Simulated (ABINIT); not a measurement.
ZrS:

```
CELL_PARAMETERS angstrom
0.00000 2.62500 2.62500
2.62500 0.00000 2.62500
2.62500 2.62500 0.00000
ATOMIC_POSITIONS crystal
Zr 0.00000 0.00000 0.00000
S 0.50000 0.50000 0.50000
```

* Program: ABINIT 10.8.3 (patched build)
* Task: relaxation of cell and atoms
* Functional: PBEsol
* Potentials or basis: PseudoDojo NC SR PBEsol v0.4.1 standard
* Cutoff: 898 eV
* k mesh: 7 × 7 × 7
* Occupations: fermi-dirac, width 0.05 eV
* Spin: no spin polarisation

At the start: pressure -6.3 GPa; volume 18.09 Å³/atom.

**Question.** How do energy, volume and symmetry change on relaxing?

**Answer.** Over 5 steps the energy falls by 16.9 meV/atom and the volume is 17.26 Å³/atom (-4.6 %); space group Fm-3m (No. 225, to 0.05 Å).

The path:
```csv
step,energy change (eV),largest force (eV/Å),pressure (GPa),volume (Å³)
1,0.0000,0.0000,-6.26,36.18
2,-0.0218,0.0000,-3.86,35.49
3,-0.0338,0.0000,0.29,34.45
4,-0.0338,0.0000,-0.01,34.52
5,-0.0338,0.0000,0.00,34.52
```

Final structure:
```yaml
crystal:
  lattice:
    - [0.00000, 2.58425, 2.58425]
    - [2.58425, 0.00000, 2.58425]
    - [2.58425, 2.58425, 0.00000]
  atoms:
    - { symbol: Zr, position: [0.00000, 0.00000, 0.00000] }
    - { symbol: S, position: [0.50000, 0.50000, 0.50000] }
```

Cost: the PBEsol cell relaxation behind this (2 atoms in its input) took 63 s of wall time on one thread of Intel Xeon 6975P-C (Granite Rapids). Launch command: `abinit run.abi > log 2>&1`. The host was shared with other jobs.
